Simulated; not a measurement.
# B3Ru2: a closer look at a trial structure

This session takes a relaxed cell of B3Ru2 and sets out to get its elastic tensor and repeat the electronic structure at other levels of theory.

Method: DFT PBE, scalar-relativistic, plane waves, PAW, unless a step names another level.

## (1) The structure to begin with

The structure is hexagonal, space group P6_3/mmc (No. 194). The conventional cell has a = 2.919 Å, b = 2.919 Å, c = 12.816 Å, α = 90.00°, β = 90.00°, γ = 120.00°. Around B (site symmetry 3m) lie 3 B at 1.86 Å and 4 Ru at 2.18 to 2.19 Å. Around B (site symmetry -6m2) lie 6 Ru at 2.20 Å. Ru (site symmetry 3m) is surrounded by 7 B at 2.18 to 2.20 Å.

Coordinates:

```cif
data_structure
_symmetry_space_group_name_H-M 'P 1'
_symmetry_Int_Tables_number 1
_cell_length_a 2.9189
_cell_length_b 2.9189
_cell_length_c 12.8155
_cell_angle_alpha 90.000
_cell_angle_beta 90.000
_cell_angle_gamma 120.000
_cell_volume 94.56
loop_
_atom_site_label
_atom_site_type_symbol
_atom_site_fract_x
_atom_site_fract_y
_atom_site_fract_z
_atom_site_occupancy
B1 B 0.33333 0.66667 0.96946 1
B2 B 0.66667 0.33333 0.46946 1
B3 B 0.33333 0.66667 0.53054 1
B4 B 0.66667 0.33333 0.03054 1
B5 B 0.33333 0.66667 0.75000 1
B6 B 0.66667 0.33333 0.25000 1
Ru1 Ru 0.33333 0.66667 0.13992 1
Ru2 Ru 0.66667 0.33333 0.63992 1
Ru3 Ru 0.33333 0.66667 0.36008 1
Ru4 Ru 0.66667 0.33333 0.86008 1
```

At a tolerance of 0.05 Å it has space group P6_3/mmc (No. 194); it has 9.46 Å³/atom, an uncorrected energy of -0.33 eV/atom over the elements and, on its mesh, gap none (metal).

## (2) Strained cells: the elastic tensor

input.yaml reads:

```yaml
crystal:
  lattice:
    - [2.91780608, 0.0, 0.0]
    - [-1.45890304, 2.5268941886, 0.0]
    - [0.0, 0.0, 12.8271964428]
  atoms:
    - { symbol: B, position: [0.3333333333, 0.6666666667, 0.9695984004] }
    - { symbol: B, position: [0.6666666667, 0.3333333333, 0.4695984004] }
    - { symbol: B, position: [0.3333333333, 0.6666666667, 0.5304015996] }
    - { symbol: B, position: [0.6666666667, 0.3333333333, 0.0304015996] }
    - { symbol: B, position: [0.3333333333, 0.6666666667, 0.75] }
    - { symbol: B, position: [0.6666666667, 0.3333333333, 0.25] }
    - { symbol: Ru, position: [0.3333333333, 0.6666666667, 0.1399313054] }
    - { symbol: Ru, position: [0.6666666667, 0.3333333333, 0.6399313054] }
    - { symbol: Ru, position: [0.3333333333, 0.6666666667, 0.3600686946] }
    - { symbol: Ru, position: [0.6666666667, 0.3333333333, 0.8600686946] }
basis:
  ecutwfc: 420
kpoints:
  mp_grid: { grid: [12, 12, 4] }
hamiltonian:
  xc: pbe
scf:
  occupations: { method: fermi_dirac, width: 0.15 }
output:
  forces: true
  stress: true
  eigenvalues: true
elastic:
  mode: relaxed_ion
  amplitude: 0.005
  stencil: two_point
```

Run with:

```
$ dft run input.yaml --threads 1 --pin off --max-ram 2560MiB --backend cpu --events-out ev --progress --plain --runs-dir out
```

Log:

```text
Warning: RAYON_NUM_THREADS=1 ignored (pool sized by the plan → 1); use --threads N
band count auto-derived: 53 (N_el = 82.0; filled up to band 41; 51 by the electrons, moments and atoms)
Engine: dft, x86_64-unknown-linux-gnu
Pseudopotentials: kind: paw
Pseudopotential: B, paw, valence charge 3, recommended cutoff 420 eV (normal), B.paw
Pseudopotential: Ru, paw, valence charge 16, recommended cutoff 420 eV (normal), Ru.paw
Functional definition: PBE
  parameter kappa = 0.804
  parameter beta = 0.06672455060314922
  exchange = pbe_x(kappa = kappa, mu = beta*pi^2/3)
  correlation = pbe_c(beta = beta)
Crystal: 10 atoms, lattice volume = 94.575 Å³
Basis set: ecut = 420 eV, 1831 PW (Γ), exchange–correlation on 40×40×180 points (8 copies of the dense FFT grid, shifted against one another)
Bands: 53, of which v1, the nominal top of the filled ones, is band 41 counted from 1 (40 counted from 0)
Symmetry: 24 space group operations
Space group: P63/mmc (ITA 194), of the structure as read, at distance tolerance 4.6e-5 Å
k-points: 57 of 576
Non-local potential: B, projectors of the file, l = 0: 2, l = 1: 2, l = 2: 1
Non-local potential: Ru, projectors of the file, l = 0: 3, l = 1: 2, l = 2: 2, l = 3: 1
PAW form: soft (Blöchl's): semilocal exchange-correlation on the pseudo side does not see the compensation charge
PAW one-centre angular grid: B, 110 points (default); XC on 64 Gauss nodes
PAW one-centre angular grid: Ru, 590 points (default); XC on 64 Gauss nodes
Initial density: superposition of atomic densities (neutral atoms: chi_scale 0, normalization atom), corrected by the library's trained network
Initial wavefunctions: pseudopotential atomic-orbital guess
Functional: x = pbe(κ = 0.804, μ = 0.2195149727645171), c = pbe(β = 0.06672455060314922)
SCF iter   1: F=—  HF=-24453.638726 eV  |F-HF|=—  |Δ(HF+E_count)|=         —  Δρ=8.67e-3  dr2=1.94e-2  ethr=1.77e-3  ⟨swp⟩=5.5  Hψ=11135  notcnv=0  defer=19
preconditioner: auto → Kerker (q_TF=auto, 2.664 Å⁻¹)  [metal: Δε(μ)=0.060 eV  Ē_g=8.248 eV  σ=0.150 eV  W_gap=0.10  n_scr=28 (ndim 8)  ℏωp=27.0 eV  f_vac=0.000  D(μ)=2.51/eV (n_scr^D=8)]
SCF iter   2: F=—  HF=-24453.640052 eV  |F-HF|=—  |Δ(HF+E_count)|=   1.33e-3  Δρ=4.63e-3  dr2=5.75e-3  ethr=2.37e-5  ⟨swp⟩=1.6  Hψ=3773  notcnv=0  defer=16
SCF iter   3: F=—  HF=-24453.641437 eV  |F-HF|=—  |Δ(HF+E_count)|=   1.39e-3  Δρ=5.69e-4  dr2=1.23e-4  ethr=7.02e-6  ⟨swp⟩=2.6  Hψ=5402  notcnv=0  defer=16
SCF iter   4: F=—  HF=-24453.641454 eV  |F-HF|=—  |Δ(HF+E_count)|=   1.68e-5  Δρ=8.88e-5  dr2=7.57e-6  ethr=1.50e-7  ⟨swp⟩=2.1  Hψ=5329  notcnv=0  defer=16
SCF iter   5: F=—  HF=-24453.641386 eV  |F-HF|=—  |Δ(HF+E_count)|=   6.77e-5  Δρ=2.71e-5  dr2=9.70e-7  ethr=9.23e-9  ⟨swp⟩=2.6  Hψ=4419  notcnv=0  defer=16
SCF iter   6: F=—  HF=-24453.641386 eV  |F-HF|=—  |Δ(HF+E_count)|=   9.51e-8  Δρ=5.88e-6  dr2=2.72e-8  ethr=1.18e-9  ⟨swp⟩=2.2  Hψ=4177  notcnv=0  defer=16
SCF iter   7: F=—  HF=-24453.641386 eV  |F-HF|=—  |Δ(HF+E_count)|=  4.73e-11  Δρ=1.91e-6  dr2=3.74e-9  ethr=3.31e-11  ⟨swp⟩=2.0  Hψ=5323  notcnv=0  defer=16
SCF iter   8: F=—  HF=-24453.641386 eV  |F-HF|=—  |Δ(HF+E_count)|=  3.09e-10  Δρ=5.39e-7  dr2=1.64e-10  ethr=4.56e-12  ⟨swp⟩=2.5  Hψ=5083  notcnv=0  defer=16
SCF iter   9: F=—  HF=-24453.641386 eV  |F-HF|=—  |Δ(HF+E_count)|=  3.64e-12  Δρ=1.21e-7  dr2=1.93e-11  ethr=1.99e-13 (applied; sched 1.00e-12)  ⟨swp⟩=2.2  Hψ=5138  notcnv=0  defer=26
SCF iter  10: F=—  HF=-24453.641386 eV  |F-HF|=—  |Δ(HF+E_count)|=  3.64e-12  Δρ=4.48e-8  dr2=2.02e-12  ethr=2.36e-14 (applied; sched 1.00e-12)  ⟨swp⟩=2.6  Hψ=4285  notcnv=0  defer=36
SCF iter  11: F=-24453.641386 eV  HF=-24453.641386 eV  |F-HF|=0.00e0  |Δ(HF+E_count)|=  3.64e-12  Δρ=1.32e-8  dr2=9.67e-14  ethr=1.00e-12  ⟨swp⟩=6.5  Hψ=12930  notcnv=0
SCF 1 converged in 11 iterations: F = -24453.641386 eV  dr2 = 9.67e-14
Crystal: 10 atoms, lattice volume = 94.102 Å³
Symmetry: 8 space group operations
k-points: 129 of 576
Initial density: handed on by an earlier stage of this run
Initial wavefunctions: pseudopotential atomic-orbital guess (no wavefunctions were taken with the density)
iter 1 solved again at ethr=2.93e-4 eV; its pass at ethr=3.10e-3 eV (dr2=2.40e-1 eV) is discarded
SCF iter   1: F=—  HF=-24453.701208 eV  |F-HF|=—  |Δ(HF+E_count)|=         —  Δρ=1.67e-2  dr2=2.43e-1  ethr=2.93e-4  ⟨swp⟩=1.3  Hψ=31474  notcnv=0
preconditioner: auto → Kerker (q_TF=auto, 2.666 Å⁻¹)  [metal: Δε(μ)=0.034 eV  Ē_g=8.314 eV  σ=0.150 eV  W_gap=0.06  n_scr=28 (ndim 8)  ℏωp=27.1 eV  f_vac=0.000  D(μ)=2.44/eV (n_scr^D=8)]
SCF iter   2: F=—  HF=-24453.647400 eV  |F-HF|=—  |Δ(HF+E_count)|=   5.38e-2  Δρ=6.60e-3  dr2=3.95e-2  ethr=2.93e-4  ⟨swp⟩=1.9  Hψ=8994  notcnv=0
SCF iter   3: F=—  HF=-24453.637802 eV  |F-HF|=—  |Δ(HF+E_count)|=   9.60e-3  Δρ=1.05e-3  dr2=8.10e-4  ethr=4.82e-5  ⟨swp⟩=2.7  Hψ=11720  notcnv=0
SCF iter   4: F=—  HF=-24453.637833 eV  |F-HF|=—  |Δ(HF+E_count)|=   3.13e-5  Δρ=1.77e-4  dr2=3.37e-5  ethr=9.88e-7  ⟨swp⟩=2.7  Hψ=12722  notcnv=0
SCF iter   5: F=—  HF=-24453.637758 eV  |F-HF|=—  |Δ(HF+E_count)|=   7.51e-5  Δρ=3.34e-5  dr2=8.27e-7  ethr=4.11e-8  ⟨swp⟩=2.2  Hψ=10655  notcnv=0
SCF iter   6: F=—  HF=-24453.637757 eV  |F-HF|=—  |Δ(HF+E_count)|=   5.63e-7  Δρ=7.16e-6  dr2=6.63e-8  ethr=1.01e-9  ⟨swp⟩=2.2  Hψ=10907  notcnv=0
SCF iter   7: F=—  HF=-24453.637757 eV  |F-HF|=—  |Δ(HF+E_count)|=   2.66e-9  Δρ=2.24e-6  dr2=6.27e-9  ethr=8.09e-11  ⟨swp⟩=2.2  Hψ=10056  notcnv=0
SCF iter   8: F=—  HF=-24453.637757 eV  |F-HF|=—  |Δ(HF+E_count)|=  1.93e-10  Δρ=5.23e-7  dr2=4.44e-10  ethr=7.65e-12  ⟨swp⟩=2.5  Hψ=10724  notcnv=0
SCF iter   9: F=—  HF=-24453.637757 eV  |F-HF|=—  |Δ(HF+E_count)|=  2.91e-11  Δρ=1.46e-7  dr2=2.67e-11  ethr=5.42e-13 (applied; sched 1.00e-12)  ⟨swp⟩=2.2  Hψ=11737  notcnv=0
SCF iter  10: F=—  HF=-24453.637757 eV  |F-HF|=—  |Δ(HF+E_count)|=  7.28e-12  Δρ=3.07e-8  dr2=8.31e-13  ethr=3.25e-14 (applied; sched 1.00e-12)  ⟨swp⟩=2.5  Hψ=9963  notcnv=0
SCF iter  11: F=-24453.637757 eV  HF=-24453.637757 eV  |F-HF|=3.64e-12  |Δ(HF+E_count)|=  3.64e-12  Δρ=8.16e-9  dr2=6.16e-14  ethr=1.00e-12  ⟨swp⟩=4.1  Hψ=23385  notcnv=0
SCF 2 converged in 11 iterations: F = -24453.637757 eV  dr2 = 6.16e-14
relax step   1: F+E_penalty+E_count = -24453.63775725 eV  Δ(F+E_penalty+E_count) = +0.000e0 eV  max|allowed force component| = 3.213e-2 eV/Å  Δτ_max = 0.0000 Å  (11 SCF iters, accepted)
[... from here on, the SCF cycles and remarks between the steps are left out ...]
relax step   2: F+E_penalty+E_count = -24453.63788526 eV  Δ(F+E_penalty+E_count) = -1.280e-4 eV  max|allowed force component| = 1.935e-2 eV/Å  Δτ_max = 0.0007 Å  (8 SCF iters, accepted)
relax step   3: F+E_penalty+E_count = -24453.63794320 eV  Δ(F+E_penalty+E_count) = -5.794e-5 eV  max|allowed force component| = 2.769e-3 eV/Å  Δτ_max = 0.0013 Å  (9 SCF iters, accepted)
relax step   4: F+E_penalty+E_count = -24453.63794370 eV  Δ(F+E_penalty+E_count) = -4.942e-7 eV  max|allowed force component| = 1.788e-3 eV/Å  Δτ_max = 0.0001 Å  (8 SCF iters, accepted)
relax step   5: F+E_penalty+E_count = -24453.63794389 eV  Δ(F+E_penalty+E_count) = -1.977e-7 eV  max|allowed force component| = 2.662e-5 eV/Å  Δτ_max = 0.0001 Å  (11 SCF iters, accepted)
relax step   1: F+E_penalty+E_count = -24453.63784757 eV  Δ(F+E_penalty+E_count) = +0.000e0 eV  max|allowed force component| = 3.061e-2 eV/Å  Δτ_max = 0.0000 Å  (11 SCF iters, accepted)
relax step   2: F+E_penalty+E_count = -24453.63802256 eV  Δ(F+E_penalty+E_count) = -1.750e-4 eV  max|allowed force component| = 1.379e-3 eV/Å  Δτ_max = 0.0017 Å  (9 SCF iters, accepted)
relax step   3: F+E_penalty+E_count = -24453.63802281 eV  Δ(F+E_penalty+E_count) = -2.437e-7 eV  max|allowed force component| = 1.371e-4 eV/Å  Δτ_max = 0.0001 Å  (11 SCF iters, accepted)
relax step   4: F+E_penalty+E_count = -24453.63802269 eV  Δ(F+E_penalty+E_count) = +1.172e-7 eV  max|allowed force component| = 4.251e-4 eV/Å  Δτ_max = 0.0002 Å  (11 SCF iters, rejected (line search))
relax step   5: F+E_penalty+E_count = -24453.63802282 eV  Δ(F+E_penalty+E_count) = -7.785e-9 eV  max|allowed force component| = 1.168e-5 eV/Å  Δτ_max = 0.0000 Å  (11 SCF iters, accepted)
relax step   1: F+E_penalty+E_count = -24453.63543899 eV  Δ(F+E_penalty+E_count) = +0.000e0 eV  max|allowed force component| = 3.431e-2 eV/Å  Δτ_max = 0.0000 Å  (12 SCF iters, accepted)
relax step   2: F+E_penalty+E_count = -24453.63555839 eV  Δ(F+E_penalty+E_count) = -1.194e-4 eV  max|allowed force component| = 1.835e-2 eV/Å  Δτ_max = 0.0008 Å  (9 SCF iters, accepted)
relax step   3: F+E_penalty+E_count = -24453.63559077 eV  Δ(F+E_penalty+E_count) = -3.238e-5 eV  max|allowed force component| = 3.088e-3 eV/Å  Δτ_max = 0.0008 Å  (8 SCF iters, accepted)
relax step   4: F+E_penalty+E_count = -24453.63559186 eV  Δ(F+E_penalty+E_count) = -1.083e-6 eV  max|allowed force component| = 2.180e-3 eV/Å  Δτ_max = 0.0002 Å  (8 SCF iters, accepted)
relax step   5: F+E_penalty+E_count = -24453.63559216 eV  Δ(F+E_penalty+E_count) = -3.039e-7 eV  max|allowed force component| = 1.028e-5 eV/Å  Δτ_max = 0.0001 Å  (11 SCF iters, accepted)
relax step   1: F+E_penalty+E_count = -24453.63558382 eV  Δ(F+E_penalty+E_count) = +0.000e0 eV  max|allowed force component| = 3.238e-2 eV/Å  Δτ_max = 0.0000 Å  (11 SCF iters, accepted)
relax step   2: F+E_penalty+E_count = -24453.63572960 eV  Δ(F+E_penalty+E_count) = -1.458e-4 eV  max|allowed force component| = 2.610e-3 eV/Å  Δτ_max = 0.0016 Å  (9 SCF iters, accepted)
relax step   3: F+E_penalty+E_count = -24453.63573063 eV  Δ(F+E_penalty+E_count) = -1.032e-6 eV  max|allowed force component| = 1.414e-5 eV/Å  Δτ_max = 0.0001 Å  (8 SCF iters, accepted)
relax step   1: F+E_penalty+E_count = -24453.63997840 eV  Δ(F+E_penalty+E_count) = +0.000e0 eV  max|allowed force component| = 1.159e-2 eV/Å  Δτ_max = 0.0000 Å  (10 SCF iters, accepted)
relax step   2: F+E_penalty+E_count = -24453.63999414 eV  Δ(F+E_penalty+E_count) = -1.574e-5 eV  max|allowed force component| = 3.840e-3 eV/Å  Δτ_max = 0.0005 Å  (7 SCF iters, accepted)
relax step   3: F+E_penalty+E_count = -24453.63999636 eV  Δ(F+E_penalty+E_count) = -2.226e-6 eV  max|allowed force component| = 1.143e-3 eV/Å  Δτ_max = 0.0002 Å  (7 SCF iters, accepted)
relax step   4: F+E_penalty+E_count = -24453.63999653 eV  Δ(F+E_penalty+E_count) = -1.635e-7 eV  max|allowed force component| = 3.710e-5 eV/Å  Δτ_max = 0.0001 Å  (10 SCF iters, accepted)
relax step   1: F+E_penalty+E_count = -24453.63997840 eV  Δ(F+E_penalty+E_count) = +0.000e0 eV  max|allowed force component| = 1.159e-2 eV/Å  Δτ_max = 0.0000 Å  (10 SCF iters, accepted)
relax step   2: F+E_penalty+E_count = -24453.63999649 eV  Δ(F+E_penalty+E_count) = -1.809e-5 eV  max|allowed force component| = 4.042e-4 eV/Å  Δτ_max = 0.0007 Å  (7 SCF iters, accepted)
relax step   3: F+E_penalty+E_count = -24453.63999653 eV  Δ(F+E_penalty+E_count) = -3.540e-8 eV  max|allowed force component| = 1.326e-4 eV/Å  Δτ_max = 0.0001 Å  (11 SCF iters, accepted)
relax step   4: F+E_penalty+E_count = -24453.63999653 eV  Δ(F+E_penalty+E_count) = -3.070e-9 eV  max|allowed force component| = 3.397e-5 eV/Å  Δτ_max = 0.0000 Å  (10 SCF iters, accepted)
iter 1 solved again at ethr=1.00e-12 eV; its pass at ethr=3.10e-3 eV (dr2=1.04e-10 eV) is discarded
SCF iter   1: F=—  HF=-24453.640063 eV  |F-HF|=—  |Δ(HF+E_count)|=         —  Δρ=8.21e-7  dr2=1.17e-10  ethr=1.00e-12  ⟨swp⟩=2.0  Hψ=35098  notcnv=0
SCF iter   2: F=—  HF=-24453.639997 eV  |F-HF|=—  |Δ(HF+E_count)|=   6.67e-5  Δρ=3.71e-7  dr2=2.32e-11  ethr=1.43e-13 (applied; sched 1.00e-12)  ⟨swp⟩=3.1  Hψ=22559  notcnv=0
SCF iter   3: F=—  HF=-24453.639997 eV  |F-HF|=—  |Δ(HF+E_count)|=  7.28e-12  Δρ=2.54e-7  dr2=1.08e-11  ethr=2.82e-14 (applied; sched 1.00e-12)  ⟨swp⟩=1.0  Hψ=8692  notcnv=0
SCF iter   4: F=—  HF=-24453.639997 eV  |F-HF|=—  |Δ(HF+E_count)|=  3.64e-12  Δρ=1.37e-7  dr2=3.25e-12  ethr=1.32e-14 (applied; sched 1.00e-12)  ⟨swp⟩=1.0  Hψ=8692  notcnv=0
SCF iter   5: F=—  HF=-24453.639997 eV  |F-HF|=—  |Δ(HF+E_count)|=    0.00e0  Δρ=1.19e-7  dr2=2.46e-12  ethr=3.96e-15 (applied; sched 1.00e-12)  ⟨swp⟩=1.0  Hψ=8692  notcnv=0
SCF iter   6: F=—  HF=-24453.639997 eV  |F-HF|=—  |Δ(HF+E_count)|=  7.28e-12  Δρ=1.11e-7  dr2=2.14e-12  ethr=3.00e-15 (applied; sched 1.00e-12)  ⟨swp⟩=1.0  Hψ=8692  notcnv=0
SCF iter   7: F=—  HF=-24453.639997 eV  |F-HF|=—  |Δ(HF+E_count)|=  3.64e-12  Δρ=5.20e-8  dr2=4.59e-13  ethr=2.61e-15 (applied; sched 1.00e-12)  ⟨swp⟩=1.0  Hψ=8692  notcnv=0
SCF iter   8: F=—  HF=-24453.639997 eV  |F-HF|=—  |Δ(HF+E_count)|=  3.64e-12  Δρ=3.68e-8  dr2=2.33e-13  ethr=5.60e-16 (applied; sched 1.00e-12)  ⟨swp⟩=1.0  Hψ=8693  notcnv=0
iter 9 did not close the SCF: its close was put off for the readings that it lacked (scf_convergence_deferred on its scf_iter line)
SCF iter   9: F=-24453.639997 eV  HF=-24453.639997 eV  |F-HF|=0.00e0  |Δ(HF+E_count)|=  3.64e-12  Δρ=1.66e-8  dr2=4.69e-14  ethr=2.85e-16 (applied; sched 1.00e-12)  ⟨swp⟩=1.0  Hψ=8693  notcnv=0
iter 10 did not close the SCF: its close was put off for the readings that it lacked (scf_convergence_deferred on its scf_iter line)
SCF iter  10: F=-24453.639997 eV  HF=-24453.639997 eV  |F-HF|=3.64e-12  |Δ(HF+E_count)|=  3.64e-12  Δρ=3.48e-10  dr2=7.32e-17  ethr=1.22e-16 (applied; sched 1.00e-12)  ⟨swp⟩=1.0  Hψ=8694  notcnv=0
iter 11 did not close the SCF: its close was put off for the readings that it lacked (scf_convergence_deferred on its scf_iter line)
SCF iter  11: F=-24453.639997 eV  HF=-24453.639997 eV  |F-HF|=7.28e-12  |Δ(HF+E_count)|=  7.28e-12  Δρ=1.34e-10  dr2=9.96e-18  ethr=1.22e-16 (applied; sched 1.00e-12)  ⟨swp⟩=1.0  Hψ=8692  notcnv=0
iter 12 did not close the SCF: its close was put off for the readings that it lacked (scf_convergence_deferred on its scf_iter line)
SCF iter  12: F=-24453.639997 eV  HF=-24453.639997 eV  |F-HF|=0.00e0  |Δ(HF+E_count)|=    0.00e0  Δρ=5.25e-11  dr2=2.03e-18  ethr=1.22e-16 (applied; sched 1.00e-12)  ⟨swp⟩=1.0  Hψ=8693  notcnv=0
SCF iter  13: F=-24453.639997 eV  HF=-24453.639997 eV  |F-HF|=0.00e0  |Δ(HF+E_count)|=  7.28e-12  Δρ=1.23e-11  dr2=1.03e-19  ethr=1.00e-12  ⟨swp⟩=2.0  Hψ=18389  notcnv=0
SCF 33 converged in 13 iterations: F = -24453.639997 eV  dr2 = 1.03e-19
SCF converged after 11 iterations
Free energy (F): -24453.641386 eV
Harris-Foulkes:  -24453.641386 eV  (|F-HF|=0.00e0)
Internal energy: -24453.461832 eV  (E = F + TS)
E sigma→0 (E₀):  -24453.551609 eV
Entropy (-TS):   -0.179554 eV (-17.955 meV/atom)
Fermi energy:    18.412317 eV
--- Per-component energies (eV) ---
  E_band       = -369.958917
  E_kinetic    = 2348.705585
  E_local      = -6548.827487  (includes V_loc(G=0)·N_el)
  E_nonlocal   = 1439.064233
  E_hartree    = 2240.860287
  E_xc         = -957.664434
  E_vxc        = -1189.678741  (∫ρ·V_xc dr)
  E_paw        = -14313.600585  (= ΣΔE_a)
  E_vpaw       = -900.942257  (= ΣTr[D̂ρ^β])
  E_aug_tail   = -0.000833  (compensation charges beyond the density's cutoff)
  E_ewald      = -8661.998598
  E_smearing   = -0.179554  (= −TS)
  E_closure    = 0.000000  (closes the sum)
  Σ components = -24453.641386   (vs F -24453.641386, Δ=0.00e0)
--- Forces (eV/Å), atoms counted from 1 ---
  atom   1  B     -0.00000000    -0.00000000     0.00000978
  atom   2  B      0.00000000     0.00000000     0.00000978
  atom   3  B      0.00000000    -0.00000000    -0.00000978
  atom   4  B      0.00000000     0.00000000    -0.00000978
  atom   5  B     -0.00000000     0.00000000     0.00000000
  atom   6  B     -0.00000000    -0.00000000     0.00000000
  atom   7  Ru     0.00000000     0.00000000    -0.00001932
  atom   8  Ru     0.00000000    -0.00000000    -0.00001932
  atom   9  Ru     0.00000000     0.00000000     0.00001932
  atom  10  Ru     0.00000000    -0.00000000     0.00001932
  max |Σ_I F_I| component: 5.55e-17 eV/Å
--- Stress (GPa, compression-positive) ---
       -0.000051       0.000000       0.000000
        0.000000      -0.000051       0.000000
        0.000000       0.000000       0.000087
  P = ⅓ Tr σ = -0.0000 GPa (-0.000 kbar)
--- Band table (eV; the first three rows and the last of 57) ---
  k-point 0: bands = ["-54.9985", "-54.9982", "-54.9815", "-54.9812", "-25.3526", "-25.3401", "-25.1646", "-25.1516", "-24.7358", "-24.7358", "-24.7349", "-24.7349", "-24.7183", "-24.7183", "-24.7174", "-24.7174", "4.9171", "5.2232", "7.5813", "8.7682", "10.0426", "11.4180", "12.6097", "12.7610", "14.5451", "14.6270", "14.6270", "14.6937", "14.6937", "14.9655", "14.9655", "14.9811", "15.1947", "15.1947", "15.3769", "15.3769", "16.0614", "16.0614", "16.4137", "16.4137", "17.1913", "17.1913", "19.5264", "19.7023", "21.0856", "21.0856", "21.6331", "21.6331", "22.5576", "23.2191", "23.8024", "23.8024", "24.5153"]
[... 3 lines left out ...]
--- Elastic constants: 3 strain directions × 2 members + reference (group order 24) ---
  dense FFT box of the reference and of every strained cell: 20×20×90
  strains applied: 11, 33, 23; error gains: componentwise 1.00 (the most a stress slope's error grows in a printed constant), spectral 1.41 (1 for all six strains in a standard setting)
  C = ∂σ_k/∂η_j (tension-positive GPa; Voigt order 11 22 33 23 13 12):
       463.046    196.431    162.527      0.000      0.000      0.000
       196.431    463.046    162.527      0.000      0.000      0.000
       162.511    162.511    779.075      0.000      0.000      0.000
         0.000      0.000      0.000    190.272      0.000      0.000
         0.000      0.000      0.000     -0.000    190.272      0.000
        -0.000      0.000      0.000      0.000      0.000    133.308
  reference stress σ⁰ (GPa):      0.000      0.000     -0.000     -0.000     -0.000     -0.000
  C* (energy form; C + prestress term) asymmetry max|C*_kj − C*_jk| = 1.602e-2 GPa — a small one proves nothing (zero by symmetry where the batch's group is 432, −43m or m−3m); a large one is finite-difference/SCF noise where every solve meets its electron count
  moduli (Voigt/Reuss/Hill, GPa): K = 305.34/294.06/299.70   G = 181.68/169.56/175.62   E = 440.77   ν = 0.255
  mechanically stable: yes (min eigenvalue of sym C = 133.31 GPa)
  strain η (Voigt 11):  stress-route row diagonal C_11 = 463.05 GPa, energy-path curvature d²(F+E_count+ΔE)/dδ²/Ω₀ = 463.01 GPa
         δ    σ_11 (GPa)             F (eV)   n_scf  n_hpsi   n_pw
    -5.000e-3      -2.3586      -24453.6379439      13  130043   1876   relax 5 steps, max|allowed force component| 2.66e-5 eV/Å
     5.000e-3       2.2719      -24453.6380228      13  130250   1898   relax 5 steps, max|allowed force component| 1.17e-5 eV/Å
  strain η (Voigt 33):  stress-route row diagonal C_33 = 779.07 GPa, energy-path curvature d²(F+E_count+ΔE)/dδ²/Ω₀ = 779.03 GPa
         δ    σ_33 (GPa)             F (eV)   n_scf  n_hpsi   n_pw
    -5.000e-3      -3.9713      -24453.6355922      12   54564   1884   relax 5 steps, max|allowed force component| 1.03e-5 eV/Å
     5.000e-3       3.8194      -24453.6357306      12   54487   1896   relax 3 steps, max|allowed force component| 1.41e-5 eV/Å
  strain η (Voigt 23):  stress-route row diagonal C_44 = 190.27 GPa, energy-path curvature d²(F+E_count+ΔE)/dδ²/Ω₀ = 190.29 GPa
         δ    σ_23 (GPa)             F (eV)   n_scf  n_hpsi   n_pw
    -5.000e-3      -0.9514      -24453.6399965      13  165393   1886   relax 4 steps, max|allowed force component| 3.71e-5 eV/Å
     5.000e-3       0.9514      -24453.6399965      13  165391   1886   relax 4 steps, max|allowed force component| 3.40e-5 eV/Å
```

Wall time 10 min (1 thread of Intel Xeon 6975P-C (Granite Rapids), shared host); peak memory 0.93 GiB.

Derived from the tensor and the density, 8.237 g/cm³, with v_l = √((B+4G/3)/ρ), v_t = √(G/ρ), v_m = [(2/v_t³+1/v_l³)/3]^(−1/3) and Θ = (ħ/k_B)·v_m·(6π²n/V)^(1/3):

| quantity | value |
| --- | --- |
| bulk modulus B | 299.7 GPa |
| shear modulus G | 175.6 GPa |
| B/G | 1.71 |
| universal anisotropy index | 0.40 |
| sound speeds v_l, v_t | 8051, 4617 m/s |
| Debye temperature Θ | 722 K |

Young's modulus by Cartesian direction:

| direction | E (GPa) |
| --- | --- |
| (1, 0, 0) | 368 |
| (0, 1, 0) | 368 |
| (0, 0, 1) | 699 |
| (1, 1, 0) | 368 |
| (1, 0, 1) | 460 |
| (0, 1, 1) | 460 |
| (1, 1, 1) | 420 |

[end of part 1 of 2]
